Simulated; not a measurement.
# CuO: how settings move the results

This session on CuO sets out to sweep the mixing step.

Program: an electronic-structure code. Level of theory: DFT PBEsol, scalar-relativistic, plane waves, PAW. These are calculated values, not measurements.

3 further runs of the same task are left out: 2 that didn't finish, 1 set aside as unsound or not needed. Runs told in other sessions of the task aren't counted.

### 1 The system as given

The structure is monoclinic, space group C2/c (No. 15). The conventional cell has a = 4.100 Å, b = 4.045 Å, c = 5.176 Å, α = 90.00°, β = 90.27°, γ = 90.00°. Cu (site symmetry -1) has 4 O at 1.94 Å in its first shell of neighbours. O (site symmetry 2) is surrounded by 4 Cu at 1.94 Å.

The space group C2/c holds at a tolerance of 0.01 Å; at 0.001 Å the coordinates give P-1. Cell or atoms stand a little off a more symmetric structure (P4_2/mmc at a tolerance of 0.3 Å), so results at this geometry aren't those of that ideal crystal.

Coordinates:

```
CELL_PARAMETERS angstrom
2.87950 0.00000 0.00000
0.03907 2.87928 0.00000
0.01750 0.01724 5.17634
ATOMIC_POSITIONS crystal
Cu 0.50000 0.00000 0.50000
Cu 0.00000 0.50000 0.00000
O 0.00158 0.99833 0.25011
O 0.99842 0.00167 0.74989
```

Source of the structure: the Materials Project (structure only). It is taken as it stands there.

### 2 The base input

Input file input.yaml:

```yaml
crystal:
  lattice:
    - [2.8795009639, 0.0, 0.0]
    - [0.039072758, 2.8792794796, 0.0]
    - [0.0174953863, 0.0172449008, 5.1763391994]
  atoms:
    - { symbol: Cu, position: [0.5, 0.0, 0.5] }
    - { symbol: Cu, position: [0.0, 0.5, 0.0] }
    - { symbol: O, position: [0.00157603, 0.99832822, 0.2501129] }
    - { symbol: O, position: [0.99842397, 0.00167178, 0.7498871] }
basis:
  ecutwfc: 420
kpoints:
  mp_grid: { grid: [14, 14, 8] }
hamiltonian:
  xc: pbesol
scf:
  occupations: { method: gaussian, width: 0.1 }
output:
  forces: true
  stress: true
  eigenvalues: true
  populations: true
```

It was run beforehand and gave: -3574.1361 eV/atom at zero smearing, pressure -2.05 GPa, largest force 0.013 eV/Å, no gap on the mesh, in 8 SCF cycles and 2.4 min.

### 3 Mixing step set to 0.02

Changes to input.yaml since step 2:

```diff
@@ -18,2 +18,6 @@
   occupations: { method: gaussian, width: 0.1 }
+  mixing: { beta: 0.02 }
+  max_iter: 120
+  lower_state_search: "off"
+  initial_density: { chi_scale: 0, normalization: atom }
 output:
@@ -22,2 +26 @@
   eigenvalues: true
-  populations: true
```

Launch:

```bash
$ dft run input.yaml --threads 1 --pin off --max-ram 2560MiB --backend cpu --events-out ev --progress --plain --runs-dir out
```

The log of the run (excerpt; [...] marks lines left out):

```text
Warning: RAYON_NUM_THREADS=1 ignored (pool sized by the plan → 1); use --threads N
[...]
Pseudopotentials: kind: paw
Pseudopotential: Cu, paw, valence charge 19, recommended cutoff 420 eV (normal), Cu.paw
Pseudopotential: O, paw, valence charge 6, recommended cutoff 420 eV (normal), O.paw
Functional definition: PBEsol
[...]
Crystal: 4 atoms, lattice volume = 42.916 Å³
Basis set: ecut = 420 eV, 827 PW (Γ), exchange–correlation on 40×40×72 points (8 copies of the dense FFT grid, shifted against one another)
Bands: 30, of which v1, the nominal top of the filled ones, is band 25 counted from 1 (24 counted from 0)
Symmetry: 2 space group operations
Space group: P-1 (ITA 2), of the structure as read, at distance tolerance 3.5e-5 Å
k-points: 788 of 1568
[...]
SCF iter   1: F=—  HF=-14302.749328 eV  |F-HF|=—  |Δ(HF+E_count)|=         —  Δρ=3.08e-1  dr2=3.27e1  ethr=3.10e-3  ⟨swp⟩=4.8  Hψ=79092  notcnv=0
[...]
SCF iter  15: F=-14296.550960 eV  HF=-14296.550960 eV  |F-HF|=4.44e-8  |Δ(HF+E_count)|=   6.11e-8  Δρ=1.37e-5  dr2=6.45e-8  ethr=2.00e-10  ⟨swp⟩=4.5  Hψ=88613  notcnv=0
[...]
SCF converged after 15 iterations
Free energy (F): -14296.550960 eV
[...]
E sigma→0 (E₀):  -14296.544534 eV
Entropy (-TS):   -0.012854 eV (-3.213 meV/atom)
Fermi energy:    11.289031 eV
[...]
--- Forces (eV/Å), atoms counted from 1 ---
  atom   1  Cu     0.00000000     0.00000000     0.00000000
  atom   2  Cu     0.00000000     0.00000000     0.00000000
  atom   3  O     -0.00543418     0.00692691    -0.00906513
  atom   4  O      0.00543418    -0.00692691     0.00906513
[...]
--- Stress (GPa, compression-positive) ---
       -0.762538      -0.091296      -0.015481
       -0.091297      -0.802037      -0.003357
       -0.015481      -0.003357      -4.573656
  P = ⅓ Tr σ = -2.0461 GPa (-20.461 kbar)
--- Band table (eV; the first three rows and the last of 788) ---
[...]
```

Run time: 2.3 min. Hardware: 1 thread of Intel Xeon at 2.50GHz (Skylake/Cascade Lake), shared host; peak memory 0.9 GiB.

This run gives -3574.1361 eV/atom at zero smearing, pressure -2.05 GPa, largest force 0.013 eV/Å and no gap on the mesh.

### 4 Mixing step: 0.05

Changes to input.yaml since step 3:

```diff
@@ -18,3 +18,3 @@
   occupations: { method: gaussian, width: 0.1 }
-  mixing: { beta: 0.02 }
+  mixing: { beta: 0.05 }
   max_iter: 120
```

Launch:

```bash
$ dft run input.yaml --threads 1 --pin off --max-ram 2560MiB --backend cpu --events-out ev --progress --plain --runs-dir out
```

The log of the run (excerpt; [...] marks lines left out):

```text
Warning: RAYON_NUM_THREADS=1 ignored (pool sized by the plan → 1); use --threads N
[...]
Pseudopotentials: kind: paw
Pseudopotential: Cu, paw, valence charge 19, recommended cutoff 420 eV (normal), Cu.paw
Pseudopotential: O, paw, valence charge 6, recommended cutoff 420 eV (normal), O.paw
Functional definition: PBEsol
[...]
Crystal: 4 atoms, lattice volume = 42.916 Å³
Basis set: ecut = 420 eV, 827 PW (Γ), exchange–correlation on 40×40×72 points (8 copies of the dense FFT grid, shifted against one another)
Bands: 30, of which v1, the nominal top of the filled ones, is band 25 counted from 1 (24 counted from 0)
Symmetry: 2 space group operations
Space group: P-1 (ITA 2), of the structure as read, at distance tolerance 3.5e-5 Å
k-points: 788 of 1568
[...]
SCF iter   1: F=—  HF=-14302.749328 eV  |F-HF|=—  |Δ(HF+E_count)|=         —  Δρ=3.08e-1  dr2=3.27e1  ethr=3.10e-3  ⟨swp⟩=4.8  Hψ=79092  notcnv=0
[...]
SCF iter  15: F=-14296.550960 eV  HF=-14296.550960 eV  |F-HF|=1.42e-8  |Δ(HF+E_count)|=   8.53e-9  Δρ=6.76e-6  dr2=1.59e-8  ethr=2.00e-10  ⟨swp⟩=2.2  Hψ=70408  notcnv=0
[...]
SCF converged after 15 iterations
Free energy (F): -14296.550960 eV
[...]
E sigma→0 (E₀):  -14296.544534 eV
Entropy (-TS):   -0.012854 eV (-3.213 meV/atom)
Fermi energy:    11.289050 eV
[...]
--- Forces (eV/Å), atoms counted from 1 ---
  atom   1  Cu     0.00000000     0.00000000     0.00000000
  atom   2  Cu     0.00000000     0.00000000     0.00000000
  atom   3  O     -0.00543391     0.00692689    -0.00901604
  atom   4  O      0.00543391    -0.00692689     0.00901604
[...]
--- Stress (GPa, compression-positive) ---
       -0.762959      -0.091293      -0.015480
       -0.091293      -0.801605      -0.003360
       -0.015480      -0.003360      -4.573554
  P = ⅓ Tr σ = -2.0460 GPa (-20.460 kbar)
--- Band table (eV; the first three rows and the last of 788) ---
[...]
```

Wall time 2.5 min (1 thread of Intel Xeon at 2.50GHz (Skylake/Cascade Lake), shared host); peak memory 0.9 GiB.

Result: -3574.1361 eV/atom at zero smearing, pressure -2.05 GPa, largest force 0.013 eV/Å and no gap on the mesh.

### 5 Mixing step set to 0.1

Changes to input.yaml since step 4:

```diff
@@ -18,3 +18,3 @@
   occupations: { method: gaussian, width: 0.1 }
-  mixing: { beta: 0.05 }
+  mixing: { beta: 0.1 }
   max_iter: 120
```

Launch:

```bash
$ dft run input.yaml --threads 1 --pin off --max-ram 2560MiB --backend cpu --events-out ev --progress --plain --runs-dir out
```

The log of the run (excerpt; [...] marks lines left out):

```text
Warning: RAYON_NUM_THREADS=1 ignored (pool sized by the plan → 1); use --threads N
[...]
Pseudopotentials: kind: paw
Pseudopotential: Cu, paw, valence charge 19, recommended cutoff 420 eV (normal), Cu.paw
Pseudopotential: O, paw, valence charge 6, recommended cutoff 420 eV (normal), O.paw
Functional definition: PBEsol
[...]
Crystal: 4 atoms, lattice volume = 42.916 Å³
Basis set: ecut = 420 eV, 827 PW (Γ), exchange–correlation on 40×40×72 points (8 copies of the dense FFT grid, shifted against one another)
Bands: 30, of which v1, the nominal top of the filled ones, is band 25 counted from 1 (24 counted from 0)
Symmetry: 2 space group operations
Space group: P-1 (ITA 2), of the structure as read, at distance tolerance 3.5e-5 Å
k-points: 788 of 1568
[...]
SCF iter   1: F=—  HF=-14302.749328 eV  |F-HF|=—  |Δ(HF+E_count)|=         —  Δρ=3.08e-1  dr2=3.27e1  ethr=3.10e-3  ⟨swp⟩=4.8  Hψ=79092  notcnv=0
[...]
SCF iter  15: F=-14296.550960 eV  HF=-14296.550960 eV  |F-HF|=4.21e-8  |Δ(HF+E_count)|=   1.90e-8  Δρ=1.16e-5  dr2=3.79e-8  ethr=2.00e-10  ⟨swp⟩=2.8  Hψ=74063  notcnv=0
[...]
SCF converged after 15 iterations
Free energy (F): -14296.550960 eV
[...]
E sigma→0 (E₀):  -14296.544533 eV
Entropy (-TS):   -0.012854 eV (-3.213 meV/atom)
Fermi energy:    11.289131 eV
[...]
--- Forces (eV/Å), atoms counted from 1 ---
  atom   1  Cu     0.00000000     0.00000000     0.00000000
  atom   2  Cu     0.00000000     0.00000000     0.00000000
  atom   3  O     -0.00543322     0.00692754    -0.00884487
  atom   4  O      0.00543322    -0.00692754     0.00884487
[...]
--- Stress (GPa, compression-positive) ---
       -0.764400      -0.091276      -0.015473
       -0.091276      -0.799950      -0.003366
       -0.015473      -0.003366      -4.573285
  P = ⅓ Tr σ = -2.0459 GPa (-20.459 kbar)
--- Band table (eV; the first three rows and the last of 788) ---
[...]
```

It took 2.3 min on 1 thread of Intel Xeon at 2.50GHz (Skylake/Cascade Lake), shared host; peak memory 0.9 GiB.

This run gives -3574.1361 eV/atom at zero smearing, pressure -2.05 GPa, largest force 0.012 eV/Å and no gap on the mesh.

### 6 Mixing step set to 0.2

Changes to input.yaml since step 5:

```diff
@@ -18,3 +18,3 @@
   occupations: { method: gaussian, width: 0.1 }
-  mixing: { beta: 0.1 }
+  mixing: { beta: 0.2 }
   max_iter: 120
```

Launch:

```bash
$ dft run input.yaml --threads 1 --pin off --max-ram 2560MiB --backend cpu --events-out ev --progress --plain --runs-dir out
```

The log of the run (excerpt; [...] marks lines left out):

```text
Warning: RAYON_NUM_THREADS=1 ignored (pool sized by the plan → 1); use --threads N
[...]
Pseudopotentials: kind: paw
Pseudopotential: Cu, paw, valence charge 19, recommended cutoff 420 eV (normal), Cu.paw
Pseudopotential: O, paw, valence charge 6, recommended cutoff 420 eV (normal), O.paw
Functional definition: PBEsol
[...]
Crystal: 4 atoms, lattice volume = 42.916 Å³
Basis set: ecut = 420 eV, 827 PW (Γ), exchange–correlation on 40×40×72 points (8 copies of the dense FFT grid, shifted against one another)
Bands: 30, of which v1, the nominal top of the filled ones, is band 25 counted from 1 (24 counted from 0)
Symmetry: 2 space group operations
Space group: P-1 (ITA 2), of the structure as read, at distance tolerance 3.5e-5 Å
k-points: 788 of 1568
[...]
SCF iter   1: F=—  HF=-14302.749328 eV  |F-HF|=—  |Δ(HF+E_count)|=         —  Δρ=3.08e-1  dr2=3.27e1  ethr=3.10e-3  ⟨swp⟩=4.8  Hψ=79092  notcnv=0
[...]
SCF iter  13: F=-14296.550960 eV  HF=-14296.550960 eV  |F-HF|=8.02e-8  |Δ(HF+E_count)|=   2.13e-8  Δρ=1.48e-5  dr2=8.07e-8  ethr=2.00e-10  ⟨swp⟩=4.0  Hψ=78275  notcnv=0
[...]
SCF converged after 13 iterations
Free energy (F): -14296.550960 eV
[...]
E sigma→0 (E₀):  -14296.544534 eV
Entropy (-TS):   -0.012854 eV (-3.213 meV/atom)
Fermi energy:    11.289017 eV
[...]
--- Forces (eV/Å), atoms counted from 1 ---
  atom   1  Cu     0.00000000     0.00000000     0.00000000
  atom   2  Cu     0.00000000     0.00000000     0.00000000
  atom   3  O     -0.00543408     0.00692629    -0.00909221
  atom   4  O      0.00543408    -0.00692629     0.00909221
[...]
--- Stress (GPa, compression-positive) ---
       -0.762077      -0.091298      -0.015486
       -0.091299      -0.802365      -0.003357
       -0.015487      -0.003357      -4.573499
  P = ⅓ Tr σ = -2.0460 GPa (-20.460 kbar)
--- Band table (eV; the first three rows and the last of 788) ---
[...]
```

Wall time 2.2 min (1 thread of Intel Xeon at 2.50GHz (Skylake/Cascade Lake), shared host); peak memory 0.9 GiB.

Read-out: -3574.1361 eV/atom at zero smearing, pressure -2.05 GPa, largest force 0.013 eV/Å and no gap on the mesh.

### 7 Mixing step: 1

Changes to input.yaml since step 6:

```diff
@@ -18,3 +18,3 @@
   occupations: { method: gaussian, width: 0.1 }
-  mixing: { beta: 0.2 }
+  mixing: { beta: 1.0 }
   max_iter: 120
```

Launch:

```bash
$ dft run input.yaml --threads 1 --pin off --max-ram 2560MiB --backend cpu --events-out ev --progress --plain --runs-dir out
```

The log of the run (excerpt; [...] marks lines left out):

```text
Warning: RAYON_NUM_THREADS=1 ignored (pool sized by the plan → 1); use --threads N
[...]
Pseudopotentials: kind: paw
Pseudopotential: Cu, paw, valence charge 19, recommended cutoff 420 eV (normal), Cu.paw
Pseudopotential: O, paw, valence charge 6, recommended cutoff 420 eV (normal), O.paw
Functional definition: PBEsol
[...]
Crystal: 4 atoms, lattice volume = 42.916 Å³
Basis set: ecut = 420 eV, 827 PW (Γ), exchange–correlation on 40×40×72 points (8 copies of the dense FFT grid, shifted against one another)
Bands: 30, of which v1, the nominal top of the filled ones, is band 25 counted from 1 (24 counted from 0)
Symmetry: 2 space group operations
Space group: P-1 (ITA 2), of the structure as read, at distance tolerance 3.5e-5 Å
k-points: 788 of 1568
[...]
SCF iter   1: F=—  HF=-14302.749328 eV  |F-HF|=—  |Δ(HF+E_count)|=         —  Δρ=3.08e-1  dr2=3.27e1  ethr=3.10e-3  ⟨swp⟩=4.8  Hψ=79092  notcnv=0
[...]
SCF iter  13: F=-14296.550960 eV  HF=-14296.550960 eV  |F-HF|=3.37e-8  |Δ(HF+E_count)|=   2.83e-7  Δρ=1.29e-5  dr2=5.88e-8  ethr=2.00e-10  ⟨swp⟩=4.7  Hψ=95922  notcnv=0
[...]
SCF converged after 13 iterations
Free energy (F): -14296.550960 eV
[...]
E sigma→0 (E₀):  -14296.544534 eV
Entropy (-TS):   -0.012854 eV (-3.213 meV/atom)
Fermi energy:    11.289046 eV
[...]
--- Forces (eV/Å), atoms counted from 1 ---
  atom   1  Cu     0.00000000     0.00000000     0.00000000
  atom   2  Cu     0.00000000     0.00000000     0.00000000
  atom   3  O     -0.00543325     0.00692784    -0.00885718
  atom   4  O      0.00543325    -0.00692784     0.00885718
[...]
--- Stress (GPa, compression-positive) ---
       -0.764744      -0.091266      -0.015472
       -0.091266      -0.799864      -0.003365
       -0.015472      -0.003365      -4.573543
  P = ⅓ Tr σ = -2.0461 GPa (-20.461 kbar)
--- Band table (eV; the first three rows and the last of 788) ---
[...]
```

Run time: 2.5 min. Hardware: 1 thread of Intel Xeon at 2.50GHz (Skylake/Cascade Lake), shared host; peak memory 0.9 GiB.

Read-out: -3574.1361 eV/atom at zero smearing, pressure -2.05 GPa, largest force 0.012 eV/Å and no gap on the mesh.

### 8 Summary: the mixing step

All start from plain superposed atomic densities.

| mixing step | converged | SCF cycles | energy above the lowest (meV/atom) | CPU time |
| --- | --- | --- | --- | --- |
| 0.02 | yes | 15 | 0.00 | 2.4 min |
| 0.05 | yes | 15 | 0.00 | 2.5 min |
| 0.1 | yes | 15 | 0.00 | 2.3 min |
| 0.2 | yes | 13 | 0.00 | 2.2 min |
| 1 | yes | 13 | 0.00 | 2.4 min |

Times: CPU seconds on a shared machine, a rough guide.

Residual dr2 (eV) at cycles 1, 3, 5 and 9:

| mixing step | 1 | 3 | 5 | 9 |
| --- | --- | --- | --- | --- |
| 0.02 | 3.3e+01 | 1.2e+00 | 2.3e+00 | 2.8e-03 |
| 0.05 | 3.3e+01 | 1.2e+00 | 1.2e+00 | 4.9e-04 |
| 0.1 | 3.3e+01 | 1.2e+00 | 3.5e-01 | 2.5e-04 |
| 0.2 | 3.3e+01 | 1.2e+00 | 3.4e-01 | 6.5e-05 |
| 1 | 3.3e+01 | 3.7e+00 | 1.1e+00 | 7.1e-04 |

### 9 Results

| quantity | value |
| --- | --- |
| fewest cycles, mixing step | 13 with 0.2 and 1 |

In words: Cycles by mixing step: 13 for 0.2 and 1, up to 15 for 0.02, 0.05 and 0.1. The converged energies agree, as they must where the state is the same. The default mixer learns its step from the history of residuals, so the typed step mostly sets the first cycles. The final runs have no spin polarisation, so a magnetic state may lie lower.
